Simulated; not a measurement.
# SrHg: stress in a strained cell, part 2 of 2

SrHg is deformed so: equal xy, yz and zx engineering shear strains of +1 %. What stress and forces result, by LAPW, PAW and all-electron datasets made for the crystal?

DFT PBEsol; a database cell (COD). «Crystal datasets» are all-electron PAW datasets made for this crystal. Earlier steps stand in the parts before.

## 5. All-electron PAW on datasets made for the crystal

input.yaml

```yaml
crystal:
  lattice:
    - [3.955, 0.019775, 0.019775]
    - [0.019775, 3.955, 0.019775]
    - [0.019775, 0.019775, 3.955]
  atoms:
    - { symbol: Sr, position: [0.5, 0.5, 0.5] }
    - { symbol: Hg, position: [0.0, 0.0, 0.0] }
kpoints:
  mp_grid: { grid: [8, 8, 8] }
scf:
  occupations: { method: fermi_dirac, width: 0.08 }
hamiltonian:
  xc: pbesol
  pseudopotentials: { kind: all_electron, datasets: crystal }
output:
  forces: true
  stress: true
  eigenvalues: true
  efg: { contact_densities: true }
```

Launch:

```
$ dft run input.yaml --threads 1 --pin off --max-ram 3072MiB --backend cpu --events-out ev --progress --plain --runs-dir out
```

The log of the run:

```text
hamiltonian.pseudopotentials.datasets: crystal makes datasets for this crystal and solves the spheres of its atoms anew in each pass: cutoff 260.0 eV, the density's 1040.0 eV; for an error of 0.50 meV an atom under PBE, 1.0 meV for the cell; an energy difference from a run of another recipe may be off by several times the error for the cell, under r2SCAN by more, where some 0.1 meV an atom stays at smaller errors; Sr in spheres of 1.376 Å, 10 of its electrons in bands; Hg in spheres of 1.376 Å, 12 of its electrons in bands
band count auto-derived: 18 (N_el = 22.0; filled up to band 11; 15 by the electrons, moments and atoms)
Sr, Hg: output.efg is read without spin–orbit coupling, which moves field gradients at and beside such atoms by some per cent and up to a factor of two; PAW files take it under magnetization.noncollinear and magnetization.spin_orbit
Engine: dft
Pseudopotentials: kind: all_electron
Pseudopotential: Sr, paw, valence charge 10, recommended cutoff 260 eV (normal), Koelling and Harmon's equation, gaussian nucleus
Pseudopotential: Hg, paw, valence charge 12, recommended cutoff 260 eV (normal), Koelling and Harmon's equation, gaussian nucleus
Functional definition: PBEsol
  exchange = pbesol_x
  correlation = pbesol_c
Crystal: 2 atoms, lattice volume = 61.860 Å³
Basis set: ecut = 260 eV, 607 PW (Γ), exchange–correlation on 48×48×48 points (8 copies of the dense FFT grid, shifted against one another)
Bands: 18, of which v1, the nominal top of the filled ones, is band 11 counted from 1 (10 counted from 0)
Symmetry: 12 space group operations
Space group: R-3m (ITA 166), of the structure as read, at distance tolerance 4.0e-5 Å
k-points: 65 of 512
Non-local potential: Sr, projectors of the file, l = 0: 2, l = 1: 2, l = 2: 2
Non-local potential: Hg, projectors of the file, l = 0: 1, l = 1: 1, l = 2: 2
PAW form: soft (Blöchl's): semilocal exchange-correlation on the pseudo side does not see the compensation charge
PAW one-centre angular grid: Sr, 110 points (default); XC on its mesh's 1893 points in the sphere
PAW one-centre angular grid: Hg, 590 points (default); XC on its mesh's 1813 points in the sphere
Initial density: superposition of atomic densities (neutral atoms: chi_scale 0, normalization atom)
Initial wavefunctions: pseudopotential atomic-orbital guess
Functional: x = pbesol(κ = 0.804, μ = 0.12345679012345678), c = pbesol(β = 0.046)
iter 1 solved again at ethr=4.92e-3 eV; its pass at ethr=1.00e-1 eV (dr2=1.08e0 eV) is discarded
SCF iter   1: F=—  HF=-620152.984624 eV  |F-HF|=—  |Δ(HF+E_count)|=         —  Δρ=3.44e-2  dr2=1.06e0  ethr=4.92e-3  ⟨swp⟩=2.2  Hψ=7220  notcnv=0
preconditioner: auto → Kerker (q_TF=auto, 2.296 Å⁻¹)  [metal: Δε(μ)=0.029 eV  Ē_g=13.093 eV  σ=0.080 eV  W_gap=0.09  n_scr=18 (ndim 8)  ℏωp=21.1 eV  f_vac=0.000  D(μ)=1.59/eV (n_scr^D=6)]
SCF iter   2: F=—  HF=-620152.792105 eV  |F-HF|=—  |Δ(HF+E_count)|=   1.93e-1  Δρ=1.74e-2  dr2=2.95e-1  ethr=4.80e-3  ⟨swp⟩=2.0  Hψ=2333  notcnv=0
iter 3 solved again at ethr=2.65e-5 eV; its pass at ethr=1.34e-3 eV (dr2=5.82e-3 eV) is discarded
SCF iter   3: F=—  HF=-620152.682567 eV  |F-HF|=—  |Δ(HF+E_count)|=   1.10e-1  Δρ=3.30e-3  dr2=5.61e-3  ethr=2.65e-5  ⟨swp⟩=2.8  Hψ=5621  notcnv=0
SCF iter   4: F=—  HF=-620152.693501 eV  |F-HF|=—  |Δ(HF+E_count)|=   1.09e-2  Δρ=2.22e-3  dr2=1.92e-3  ethr=2.55e-5  ⟨swp⟩=3.0  Hψ=2412  notcnv=0  defer=1
SCF iter   5: F=—  HF=-620152.695668 eV  |F-HF|=—  |Δ(HF+E_count)|=   2.17e-3  Δρ=3.47e-4  dr2=1.07e-4  ethr=8.71e-6  ⟨swp⟩=3.0  Hψ=2105  notcnv=0  defer=2
SCF iter   6: F=—  HF=-620152.695692 eV  |F-HF|=—  |Δ(HF+E_count)|=   2.43e-5  Δρ=9.84e-5  dr2=8.69e-6  ethr=4.85e-7  ⟨swp⟩=3.0  Hψ=2980  notcnv=0  defer=2
SCF iter   7: F=—  HF=-620152.695692 eV  |F-HF|=—  |Δ(HF+E_count)|=   2.87e-7  Δρ=1.50e-5  dr2=7.59e-8  ethr=3.95e-8  ⟨swp⟩=3.1  Hψ=2096  notcnv=0  defer=1
SCF iter   8: F=-620152.695692 eV  HF=-620152.695692 eV  |F-HF|=2.33e-10  |Δ(HF+E_count)|=   7.57e-8  Δρ=2.82e-6  dr2=3.32e-9  ethr=3.45e-10  ⟨swp⟩=3.7  Hψ=2569  notcnv=0
SCF 1 converged in 8 iterations: F = -620152.695692 eV  dr2 = 3.32e-9
  Residual-converged pass: ⟨swp⟩=3.6  Hψ=2424  notcnv=0  max |occ|·‖R‖ = 5.2e-6 eV (tolerance 5.3e-6 eV)  dr2=3.57e-9  dr2_onsite=1.22e-9  max |Δocc| = 1.3e-8
SCF converged after 8 iterations
Free energy (F): -620152.695692 eV
Harris-Foulkes:  -620152.695692 eV  (|F-HF|=2.33e-10)
Internal energy: -620152.661829 eV  (E = F + TS)
E sigma→0 (E₀):  -620152.678761 eV
Entropy (-TS):   -0.033863 eV (-16.931 meV/atom)
Past the cutoff: the bands carry plane waves up to 1.75 times it, of which those up to 1.5 times it add -0.000427 eV an atom, each by itself; the spheres take 0.000318 eV an atom off the energy for waves past 1.75 times it
By the cutoff:   a pressure is off by up to 0.006 GPa (1.2 times the spheres' own share and the shells' term, over an atom's volume, and 0.004 GPa: a bound that held against runs at twice the plane waves)
Past the cutoffs: a stress includes 0.0008 GPa for waves and charges beyond them, in addition to the slope of what the spheres take
In the spheres:  the bands' charges fall short by 1.7e-6 e at most (sound up to 1e-3)
Fermi energy:    12.371177 eV
--- Per-component energies (eV) ---
  The terms above E_closure are by the made datasets' own strengths, without shells solved beside the bands.
--- Forces (eV/Å), atoms counted from 1 ---
  atom   1  Sr     0.00000000    -0.00000000    -0.00000000
  atom   2  Hg     0.00000000     0.00000000     0.00000000
  max |Σ_I F_I| component: 2.24e-30 eV/Å
--- Stress (GPa, compression-positive) ---
       -0.918497      -0.170068      -0.170068
       -0.170068      -0.918497      -0.170068
       -0.170068      -0.170068      -0.918497
  P = ⅓ Tr σ = -0.9185 GPa (-9.185 kbar)
--- PAW observables at the nuclei: V_zz in 10²¹ V/m², potentials from the cell's mean, atoms counted from 1 ---
  atom   1  Sr V_zz =    +0.062867   η = 0.0000   by run symmetry: allowed
            electrostatic potential = -5509.079407 V   contact ρ = 400460.969718 e/Å³
  atom   2  Hg V_zz =    -1.210640   η = 0.0000   by run symmetry: allowed
            electrostatic potential = -16786.772858 V   contact ρ = 14102965.738705 e/Å³
--- Band table (eV; the first three rows and the last of 65) ---
  k-point 0: bands = ["-23.2932", "-5.2451", "-5.2451", "-5.2397", "5.0525", "5.0525", "5.3819", "5.3819", "5.4040", "5.5516", "13.9787", "13.9787", "16.4793", "16.4793", "16.4845", "17.8268"]
  k-point 1: bands = ["-23.2911", "-5.2847", "-5.2424", "-5.2386", "5.0625", "5.0992", "5.3729", "5.3795", "5.4005", "5.7403", "13.6080", "13.9872", "15.9492", "15.9559", "15.9847", "17.8181"]
  k-point 2: bands = ["-23.2859", "-5.3821", "-5.2361", "-5.2322", "5.0867", "5.2024", "5.3515", "5.3605", "5.4050", "6.2931", "12.2493", "14.0083", "15.2324", "15.2886", "16.3250", "17.7699"]
  k-point 64: bands = ["-23.2514", "-5.4375", "-5.4360", "-5.4360", "5.2179", "5.2179", "5.2215", "5.6351", "5.6351", "9.9062", "11.4471", "11.4993", "11.4993", "17.5438", "17.6984", "17.6984"]
```

Wall time 6.4 s (1 thread of Intel Xeon 6975P-C (Granite Rapids), shared host); peak memory 0.53 GiB.

Read from it: pressure -0.92 GPa; no gap; Vzz Sr1 0.06 (η = 0.00), Hg2 -1.21 (η = 0.00) (10²¹ V/m²).

## 6. Stress and forces compared

Stress (GPa, compression positive):

```
          method     xx     yy     zz     yz     xz     xy
            LAPW  -0.92  -0.92  -0.92  -0.17  -0.17  -0.17
             PAW  -0.92  -0.92  -0.92  -0.17  -0.17  -0.17
crystal datasets  -0.92  -0.92  -0.92  -0.17  -0.17  -0.17
```

| method | pressure (GPa) | Vzz Sr1 (10²¹ V/m²) | Vzz Hg2 (10²¹ V/m²) | SCF cycles, all passes |
| --- | --- | --- | --- | --- |
| LAPW | -0.92 | – | – | 10 |
| PAW | -0.92 | 0.06 | -1.21 | 7 |
| crystal datasets | -0.92 | 0.06 | -1.21 | 8 |

## 7. Outcome

The summary covers parts 1 to 2.

| quantity | value |
| --- | --- |
| pressure | LAPW -0.92, PAW -0.92, crystal datasets -0.92 GPa |
| largest shear or deviatoric stress (LAPW) | 0.17 GPa |

The largest part of the stress beyond the pressure is 0.17 GPa in size; the atoms are carried along and not relaxed. No run of the undeformed cell stands beside it, so the pressure holds what the given cell had before the change. PAW: stress within 0.01 GPa of LAPW. Crystal datasets: stress within 0.01 GPa of LAPW. Spin-orbit coupling is left out, though the cell holds Hg; in elements this heavy it can shift bands and gaps by tenths of an eV.
